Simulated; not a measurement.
# Lu2Ga8Co: from the listed structure to its properties

This session takes Lu2Ga8Co and sets out to find the equilibrium cell and compute bands, density of states and charges.

Program: an electronic-structure code. Level of theory: DFT r2SCAN, scalar-relativistic, plane waves, PAW. These are calculated values, not measurements.

**What was measured.**

From “Anisotropic magnetization studies of R2 Co Ga8 (R = Gd, Tb, Dy, Ho, Er, Tm, Y and Lu) single crystals”, 2008, arxiv:0801.4518, for a powder of Lu2Ga8Co: lattice constant a 4.181 Å; lattice constant c 10.903 Å.

The runs below are set against these values where they give the same quantity.

## 1. The structure to begin with

It takes space group P4/mmm (No. 123, tetragonal). The conventional cell has a = 4.146 Å, b = 4.146 Å, c = 10.872 Å, α = 90.00°, β = 90.00°, γ = 90.00°. Lu (site symmetry 4mm) is surrounded by 12 Ga at 2.92 to 2.95 Å and 1 Co at 3.33 Å. Around Ga (site symmetry 2mm) lie 2 Co at 2.43 Å and 7 Ga at 2.55 to 2.93 Å and 2 Lu at 2.92 Å. Ga (site symmetry mmm) is surrounded by 8 Ga at 2.93 to 2.96 Å and 4 Lu at 2.95 Å. Ga (site symmetry 4mm) is surrounded by 8 Ga at 2.91 to 2.96 Å and 4 Lu at 2.93 Å. Co (site symmetry 4/mmm) has 8 Ga at 2.43 Å in its first shell of neighbours.

Structure file:

```cif
data_structure
_symmetry_space_group_name_H-M 'P4/mmm'
_symmetry_Int_Tables_number 123
_cell_length_a 4.1457
_cell_length_b 4.1457
_cell_length_c 10.8722
_cell_angle_alpha 90.000
_cell_angle_beta 90.000
_cell_angle_gamma 90.000
_cell_volume 186.86
loop_
_atom_site_label
_atom_site_type_symbol
_atom_site_symmetry_multiplicity
_atom_site_Wyckoff_symbol
_atom_site_fract_x
_atom_site_fract_y
_atom_site_fract_z
_atom_site_occupancy
Lu1 Lu 2 g 0.00000 0.00000 0.69369 1
Ga1 Ga 4 i 0.50000 0.00000 0.88273 1
Ga2 Ga 2 e 0.50000 0.00000 0.50000 1
Ga3 Ga 2 h 0.50000 0.50000 0.69485 1
Co1 Co 1 a 0.00000 0.00000 0.00000 1
```

Source of the structure: the Materials Project (structure only).

## 2. A first look at the start

input.yaml

```yaml
crystal:
  lattice:
    - [4.14574364, 0.0, 0.0]
    - [0.0, 4.14574364, 0.0]
    - [0.0, 0.0, 10.87223199]
  atoms:
    - { symbol: Lu, position: [0.0, 0.0, 0.69368942] }
    - { symbol: Lu, position: [0.0, 0.0, 0.30631058] }
    - { symbol: Ga, position: [0.5, 0.0, 0.88273251] }
    - { symbol: Ga, position: [0.0, 0.5, 0.88273251] }
    - { symbol: Ga, position: [0.5, 0.0, 0.11726749] }
    - { symbol: Ga, position: [0.0, 0.5, 0.11726749] }
    - { symbol: Ga, position: [0.5, 0.0, 0.5] }
    - { symbol: Ga, position: [0.0, 0.5, 0.5] }
    - { symbol: Ga, position: [0.5, 0.5, 0.69485226] }
    - { symbol: Ga, position: [0.5, 0.5, 0.30514774] }
    - { symbol: Co, position: [0.0, 0.0, 0.0] }
basis:
  ecutwfc: 500
kpoints:
  mp_grid: { grid: [4, 4, 2] }
hamiltonian:
  xc: r2scan
scf:
  occupations: { method: gaussian, width: 0.1 }
output:
  forces: true
  stress: true
  eigenvalues: true
```

Command:

```
> dft run input.yaml --threads 4 --pin off --max-ram 10240MiB --backend cpu --events-out ev --progress --plain --runs-dir out
```

The program printed, cut to the lines that bear on the results:

```text
[...]
SCF converged after 15 iterations
Free energy (F): -64946.077678 eV
[...]
E sigma→0 (E₀):  -64946.064971 eV
Entropy (-TS):   -0.025414 eV (-2.310 meV/atom)
Fermi energy:    13.568702 eV
[...]
--- Forces (eV/Å), atoms counted from 1 ---
  atom   1  Lu     0.00000000     0.00000000     0.10002661
  atom   2  Lu     0.00000000     0.00000000    -0.10002661
  atom   3  Ga    -0.00000000     0.00000000    -0.17556192
  atom   4  Ga     0.00000000     0.00000000    -0.17556192
  atom   5  Ga     0.00000000     0.00000000     0.17556192
  atom   6  Ga     0.00000000     0.00000000     0.17556192
  atom   7  Ga     0.00000000     0.00000000     0.00000000
  atom   8  Ga     0.00000000     0.00000000     0.00000000
[...]
--- Stress (GPa, compression-positive) ---
        0.564324       0.000000       0.000000
        0.000000       0.564324       0.000000
        0.000000       0.000000       0.173503
  P = ⅓ Tr σ = 0.4341 GPa (4.341 kbar)
--- Band table (eV; the first three rows and the last of 12) ---
[...]
```

It took 18 s on 4 threads of Intel Xeon at 2.70GHz, shared host; peak memory 1.3 GiB.

The probe gives pressure 0.4 GPa, largest force 0.18 eV/Å, gap on this mesh none (metal). The gap decides the next run's mesh: 8×8×4 points.

## 3. The relaxation

input.yaml, as its differences from that of step 2:

```diff
@@ -20,3 +20,3 @@
 kpoints:
-  mp_grid: { grid: [4, 4, 2] }
+  mp_grid: { grid: [8, 8, 4] }
 hamiltonian:
@@ -29 +29,6 @@
   eigenvalues: true
+relax:
+  adjacent_minimum: "off"
+  f_tol: 0.005
+  max_steps: 80
+  cell: { stress_tol: 0.05 }
```

Command:

```
> dft run input.yaml --threads 4 --pin off --max-ram 10240MiB --backend cpu --events-out ev --progress --plain --runs-dir out
```

The program printed:

```text
Warning: RAYON_NUM_THREADS=4 ignored (pool sized by the plan → 4); use --threads N
Engine: dft, x86_64-unknown-linux-gnu
Pseudopotentials: kind: paw
Pseudopotential: Lu, paw, valence charge 25, recommended cutoff 500 eV (meta_gga), Lu.paw
Pseudopotential: Ga, paw, valence charge 13, recommended cutoff 500 eV (meta_gga), Ga.paw
Pseudopotential: Co, paw, valence charge 17, recommended cutoff 500 eV (meta_gga), Co.paw
Functional definition: r2SCAN
  parameter k0 = 0.174
  parameter k1 = 0.065
  parameter a1 = 4.9479
  exchange = r2scan_x(k0 = k0, k1 = k1, a1 = a1)
  correlation = r2scan_c
Crystal: 11 atoms, lattice volume = 186.863 Å³
Basis set: ecut = 500 eV, 4743 PW (Γ), exchange–correlation on 128×128×320 points (64 copies of the dense FFT grid, shifted against one another)
Bands: 103, of which v1, the nominal top of the filled ones, is band 86 counted from 1 (85 counted from 0)
Symmetry: 16 space group operations
Space group: P4/mmm (ITA 123), of the structure as read, at distance tolerance 5.7e-5 Å
k-points: 45 of 256
Non-local potential: Lu, projectors of the file, l = 0: 3, l = 1: 2, l = 2: 2, l = 3: 3
Non-local potential: Ga, projectors of the file, l = 0: 2, l = 1: 2, l = 2: 3, l = 3: 1
Non-local potential: Co, projectors of the file, l = 0: 3, l = 1: 2, l = 2: 3, l = 3: 1
PAW form: soft (Blöchl's): semilocal exchange-correlation on the pseudo side does not see the compensation charge
PAW frozen core: Lu, regenerated for the run's functional (the file was generated under x = pbe(κ = 0.804, μ = 0.2195149727645171), c = pbe(β = 0.06672455060314922))
PAW frozen core: Ga, regenerated for the run's functional (the file was generated under x = pbe(κ = 0.804, μ = 0.2195149727645171), c = pbe(β = 0.06672455060314922))
PAW frozen core: Co, regenerated for the run's functional (the file was generated under x = pbe(κ = 0.804, μ = 0.2195149727645171), c = pbe(β = 0.06672455060314922))
PAW one-centre angular grid: Lu, 974 points (default); XC on 160 Gauss nodes
PAW one-centre angular grid: Ga, 590 points (default); XC on 160 Gauss nodes
PAW one-centre angular grid: Co, 590 points (default); XC on 160 Gauss nodes
Initial density: superposition of atomic densities (neutral atoms: chi_scale 0, normalization atom), corrected by the library's trained network
Initial wavefunctions: pseudopotential atomic-orbital guess
Functional: x = r2scan, c = r2scan; τ floored in thin density (d = 2e-4 eV/Å³)
SCF iter   1: F=—  HF=-64946.153679 eV  |F-HF|=—  |Δ(HF+E_count)|=         —  Δρ=2.20e-2  dr2=1.01e0  dr2_τ=9.51e-2  ethr=1.77e-3  ⟨swp⟩=5.8  Hψ=20075  notcnv=0  defer=18
preconditioner: auto → Kerker (q_TF=auto, 2.688 Å⁻¹)  [metal: Δε(μ)=0.006 eV  Ē_g=15.469 eV  σ=0.100 eV  W_gap=0.04  n_scr=56 (ndim 8)  ℏωp=34.3 eV  f_vac=0.006  D(μ)=2.79/eV (n_scr^D=16)]
SCF iter   2: F=—  HF=-64946.381091 eV  |F-HF|=—  |Δ(HF+E_count)|=   2.27e-1  Δρ=4.12e-2  dr2=2.43e0  dr2_τ=2.44e-2  ethr=5.91e-4  ⟨swp⟩=3.4  Hψ=13644  notcnv=0  defer=461
SCF iter   3: F=—  HF=-64946.216095 eV  |F-HF|=—  |Δ(HF+E_count)|=   1.65e-1  Δρ=5.53e-3  dr2=1.29e-1  dr2_τ=9.94e-3  ethr=5.91e-4  ⟨swp⟩=2.9  Hψ=6094  notcnv=0  defer=464
SCF iter   4: F=—  HF=-64946.211601 eV  |F-HF|=—  |Δ(HF+E_count)|=   4.49e-3  Δρ=5.11e-3  dr2=1.05e-1  dr2_τ=5.26e-4  ethr=7.55e-5  ⟨swp⟩=2.0  Hψ=8669  notcnv=0  defer=461
SCF iter   5: F=—  HF=-64946.206152 eV  |F-HF|=—  |Δ(HF+E_count)|=   5.45e-3  Δρ=2.89e-3  dr2=1.48e-2  dr2_τ=5.51e-4  ethr=6.14e-5  ⟨swp⟩=2.7  Hψ=4618  notcnv=0  defer=461
SCF iter   6: F=—  HF=-64946.205406 eV  |F-HF|=—  |Δ(HF+E_count)|=   7.46e-4  Δρ=1.13e-3  dr2=2.74e-3  dr2_τ=7.89e-5  ethr=8.66e-6  ⟨swp⟩=2.2  Hψ=8307  notcnv=0  defer=458
SCF iter   7: F=—  HF=-64946.205463 eV  |F-HF|=—  |Δ(HF+E_count)|=   5.70e-5  Δρ=2.14e-3  dr2=7.78e-3  dr2_τ=1.23e-4  ethr=1.60e-6  ⟨swp⟩=2.8  Hψ=8522  notcnv=0  defer=458  recentre
SCF iter   8: F=—  HF=-64946.205217 eV  |F-HF|=—  |Δ(HF+E_count)|=   2.46e-4  Δρ=4.96e-4  dr2=6.54e-4  dr2_τ=2.17e-5  ethr=1.60e-6  ⟨swp⟩=2.9  Hψ=8061  notcnv=0  defer=458
SCF iter   9: F=—  HF=-64946.205114 eV  |F-HF|=—  |Δ(HF+E_count)|=   1.03e-4  Δρ=2.38e-4  dr2=2.22e-4  dr2_τ=3.67e-6  ethr=3.83e-7  ⟨swp⟩=2.3  Hψ=8351  notcnv=0  defer=458
SCF iter  10: F=—  HF=-64946.205113 eV  |F-HF|=—  |Δ(HF+E_count)|=   9.76e-7  Δρ=6.52e-5  dr2=1.16e-5  dr2_τ=5.49e-7  ethr=1.30e-7  ⟨swp⟩=2.6  Hψ=7648  notcnv=0  defer=458
SCF iter  11: F=—  HF=-64946.205223 eV  |F-HF|=—  |Δ(HF+E_count)|=   1.11e-4  Δρ=1.11e-4  dr2=1.57e-5  dr2_τ=3.06e-7  ethr=6.78e-9  ⟨swp⟩=2.1  Hψ=7939  notcnv=0  defer=458
SCF iter  12: F=—  HF=-64946.205223 eV  |F-HF|=—  |Δ(HF+E_count)|=   5.32e-7  Δρ=3.93e-5  dr2=2.75e-6  dr2_τ=1.44e-8  ethr=6.78e-9  ⟨swp⟩=2.0  Hψ=8022  notcnv=0  defer=458
SCF iter  13: F=—  HF=-64946.205223 eV  |F-HF|=—  |Δ(HF+E_count)|=   3.98e-8  Δρ=2.31e-5  dr2=1.07e-6  dr2_τ=2.59e-9  ethr=1.61e-9  ⟨swp⟩=2.1  Hψ=7782  notcnv=0  defer=458
SCF iter  14: F=—  HF=-64946.205223 eV  |F-HF|=—  |Δ(HF+E_count)|=   1.88e-8  Δρ=1.15e-5  dr2=2.87e-7  dr2_τ=1.10e-8  ethr=6.26e-10  ⟨swp⟩=1.6  Hψ=4724  notcnv=0  defer=458
SCF iter  15: F=-64946.205223 eV  HF=-64946.205223 eV  |F-HF|=5.70e-8  |Δ(HF+E_count)|=   3.70e-9  Δρ=6.39e-6  dr2=6.90e-8  dr2_τ=2.71e-10  ethr=5.85e-11  ⟨swp⟩=12.7  Hψ=28650  notcnv=0
SCF 1 converged in 15 iterations: F = -64946.205223 eV  dr2 = 6.90e-8
relax step   1: F+E_penalty+E_count = -64946.20522291 eV  Δ(F+E_penalty+E_count) = +0.000e0 eV  max|allowed force component| = 5.620e-2 eV/Å  Δτ_max = 0.0000 Å  P = -0.142 GPa  Ω = 186.863 Å³  (15 SCF iters, dr2 threshold 1.00e-7 eV, accepted)
[... 19 lines left out ...]
relax step   2: F+E_penalty+E_count = -64946.20598396 eV  Δ(F+E_penalty+E_count) = -7.611e-4 eV  max|allowed force component| = 2.561e-2 eV/Å  Δτ_max = 0.0092 Å  P = +0.205 GPa  Ω = 185.997 Å³  energy of the carried Pulay correction = +3.970e-4 eV  (12 SCF iters, dr2 threshold 1.97e-7 eV, accepted)
[... 16 lines left out ...]
relax step   3: F+E_penalty+E_count = -64946.20635105 eV  Δ(F+E_penalty+E_count) = -3.671e-4 eV  max|allowed force component| = 6.520e-3 eV/Å  Δτ_max = 0.0044 Å  P = +0.026 GPa  Ω = 186.407 Å³  energy of the carried Pulay correction = +2.091e-4 eV  (12 SCF iters, dr2 threshold 2.88e-7 eV, accepted)
[... 13 lines left out ...]
relax step   4: F+E_penalty+E_count = -64946.20634547 eV  Δ(F+E_penalty+E_count) = +5.582e-6 eV  max|allowed force component| = 2.309e-3 eV/Å  Δτ_max = 0.0003 Å  P = +0.006 GPa  Ω = 186.439 Å³  energy of the carried Pulay correction = +1.940e-4 eV  (9 SCF iters, dr2 threshold 2.66e-9 eV, accepted)
[... 11 lines left out ...]
relax step   5: F+E_penalty+E_count = -64946.20612574 eV  Δ(F+E_penalty+E_count) = +2.197e-4 eV  max|allowed force component| = 2.312e-3 eV/Å  Δτ_max = 0.0000 Å  P = +0.005 GPa  Ω = 186.439 Å³  stress off target by 9.04e-3 GPa  SCF on the basis re-selected at this cell (its energy is not comparable with the rows above)  (8 SCF iters)
basis re-selected at this cell: Δ(F+E_penalty+E_count) = +2.197e-4 eV, ΔP = -0.001 GPa vs the last step (what re-selecting the basis moved, of the pressure what is left beyond the Pulay correction that the steps carried, after the strain that the cell walked since its last selection, with what the two solves' SCF thresholds leave and, on support functions, any second-order correction that the steps lacked; it is no measure of the basis error at this ecutwfc). This SCF's stress stands 9.04e-3 GPa from its target on what of the cell is left free (relax.cell.stress_tol is 5.00e-2 GPa) and its largest allowed force component is 2.31e-3 eV/Å (relax.f_tol is 5.00e-3 eV/Å): within both
SCF converged after 8 iterations
Free energy (F): -64946.206126 eV
Harris-Foulkes:  -64946.206126 eV  (|F-HF|=1.46e-11)
Internal energy: -64946.190014 eV  (E = F + TS)
E sigma→0 (E₀):  -64946.198070 eV
Entropy (-TS):   -0.016112 eV (-1.465 meV/atom)
Fermi energy:    13.599595 eV
--- Per-component energies (eV) ---
  E_band       = -330.093103
  E_kinetic    = 2231.292471
  E_local      = -30154.728433  (includes V_loc(G=0)·N_el)
  E_nonlocal   = 4994.260856
  E_hartree    = 13493.304925
  E_xc         = -1095.855069
  E_vxc        = -1306.959323  (∫ρ·V_xc dr)
  E_paw        = -32305.163571  (= ΣΔE_a)
  E_vpaw       = -3154.209396  (= ΣTr[D̂ρ^β])
  E_aug_tail   = -0.000229  (compensation charges beyond the density's cutoff)
  E_vtau       = 73.640770  (kinetic-family band-sum trace: ∫τ·v_τ [+ j·A + Jᵃ·Aᵃ] dr)
  E_ewald      = -22105.136246
  E_core_change = -4.164719  (= ΣΔE_core)
  E_smearing   = -0.016112  (= −TS)
  E_closure    = 0.000000  (closes the sum)
  Σ components = -64946.206126   (vs F -64946.206126, Δ=0.00e0)
--- Forces (eV/Å), atoms counted from 1 ---
  atom   1  Lu     0.00000000     0.00000000     0.00011769
  atom   2  Lu     0.00000000     0.00000000    -0.00011769
  atom   3  Ga     0.00000000     0.00000000    -0.00231176
  atom   4  Ga     0.00000000     0.00000000    -0.00231176
  atom   5  Ga     0.00000000     0.00000000     0.00231176
  atom   6  Ga     0.00000000     0.00000000     0.00231176
  atom   7  Ga    -0.00000000     0.00000000     0.00000000
  atom   8  Ga     0.00000000     0.00000000     0.00000000
  atom   9  Ga     0.00000000     0.00000000     0.00018879
  atom  10  Ga     0.00000000     0.00000000    -0.00018879
  atom  11  Co    -0.00000000    -0.00000000     0.00000000
  max |Σ_I F_I| component: 2.43e-17 eV/Å
--- Stress (GPa, compression-positive) ---
        0.002926       0.000000       0.000000
        0.000000       0.002926       0.000000
        0.000000       0.000000       0.009039
  P = ⅓ Tr σ = 0.0050 GPa (0.050 kbar)
--- Band table (eV; the first three rows and the last of 45) ---
  k-point 0: bands = ["-84.5656", "-46.4516", "-46.4516", "-46.3784", "-44.0874", "-44.0871", "-14.2294", "-14.2003", "-14.1837", "-14.1837", "-14.1827", "-14.1827", "-2.1134", "-2.0597", "-2.0351", "-2.0283", "-2.0283", "-2.0212", "-2.0212", "-2.0129", "-2.0088", "-2.0088", "-1.9801", "-1.9695", "-1.9166", "-1.8664", "-1.8575", "-1.8480", "-1.8480", "-1.8453", "-1.8356", "-1.8356", "-1.8322", "-1.8225", "-1.7817", "-1.7817", "-1.7734", "-1.7593", "-1.7593", "-1.7439", "-1.7437", "-1.7227", "-1.7096", "-1.6990", "-1.6990", "-1.6571", "-1.6340", "-1.6340", "-1.6178", "-1.6024", "-1.5909", "-1.5403", "1.8957", "3.3096", "3.4857", "7.3957", "7.4699", "8.4783", "8.6337", "8.6455", "8.6455", "8.6500", "8.6500", "8.6544", "8.6544", "8.6721", "8.6727", "8.6727", "8.6732", "8.6749", "8.6761", "8.6975", "10.5452", "10.8030", "10.8030", "11.1187", "11.1429", "11.1429", "11.1534", "11.6762", "11.6762", "12.1120", "13.1492", "13.4625", "13.5510", "13.9241", "13.9241", "15.1569", "15.7442", "15.7442", "15.8964", "16.2634", "16.2634", "16.5308", "16.6423", "16.6521", "17.0964", "17.6128", "18.6550", "18.8545", "18.9149", "18.9149", "19.5383"]
[... 3 lines left out ...]
--- Relaxed structure (4 steps of the walk, 4 accepted, 1 SCFs on fresh bases) ---
  F+E_penalty+E_count = -64946.20612574 eV   max|allowed force component| = 2.312e-3 eV/Å   (the final SCF, on the basis selected at the relaxed cell)
  cell:  # Å, volume = 186.4395 Å³
    - [4.143868403213985, -2.6186030447107594e-35, 0.0]
    - [-2.6186030447107594e-35, 4.143868403213985, 0.0]
    - [0.0, 0.0, 10.857401745806687]
  atoms:
    - { symbol: Lu, position: [5.542997329991128e-36, 4.696494203517408e-37, 0.6932270277099367] }
    - { symbol: Lu, position: [-5.36153015549737e-37, -1.6796024275586958e-36, 0.30677297229006323] }
    - { symbol: Ga, position: [0.5, -7.665957058869804e-37, 0.8822502689910371] }
    - { symbol: Ga, position: [-5.3903999332577416e-36, 0.5, 0.8822502689910371] }
    - { symbol: Ga, position: [0.5, -6.341040472367071e-38, 0.11774973100896266] }
    - { symbol: Ga, position: [-6.388469392973406e-36, 0.5, 0.11774973100896266] }
    - { symbol: Ga, position: [0.5, -3.015860712467272e-37, 0.4999999999999999] }
    - { symbol: Ga, position: [4.619164441659273e-37, 0.5, 0.4999999999999999] }
    - { symbol: Ga, position: [0.5, 0.5, 0.6950991327294128] }
    - { symbol: Ga, position: [0.5, 0.5, 0.30490086727058713] }
    - { symbol: Co, position: [9.898209517841307e-38, 4.696494203517408e-37, -1.201198429059387e-20] }
```

Run time: 4.1 min. Hardware: 4 threads of Intel Xeon at 2.70GHz, shared host; peak memory 1.7 GiB.

Relaxation path:

```csv
step,E - E(step 1) (eV/cell),largest force component (eV/Å),pressure (GPa),volume (Å³)
1,0.0000,0.0562,-0.14,186.86
2,-0.0008,0.0256,0.21,186.00
3,-0.0011,0.0065,0.03,186.41
4,-0.0011,0.0023,0.01,186.44
5,-0.0009,0.0023,0.00,186.44
```

Step 1 is the start. Step 5 repeats the geometry before it on a plane-wave basis chosen anew for that cell, so its energy need not be comparable with the rows above.

|  | before | after | change |
| --- | --- | --- | --- |
| a (Å) | 4.146 | 4.144 | 0.0 % |
| b (Å) | 4.146 | 4.144 | 0.0 % |
| c (Å) | 10.872 | 10.857 | -0.1 % |
| volume (Å³/atom) | 16.99 | 16.95 | -0.2 % |
| shortest distance (Å) | 2.434 | 2.435 | 0.0 % |
| space group (0.01 Å) | P4/mmm | P4/mmm | same |

The run keeps the 16 symmetry operations of the start, so it could not have lowered the symmetry.

(Part 1 of 2 ends here.)
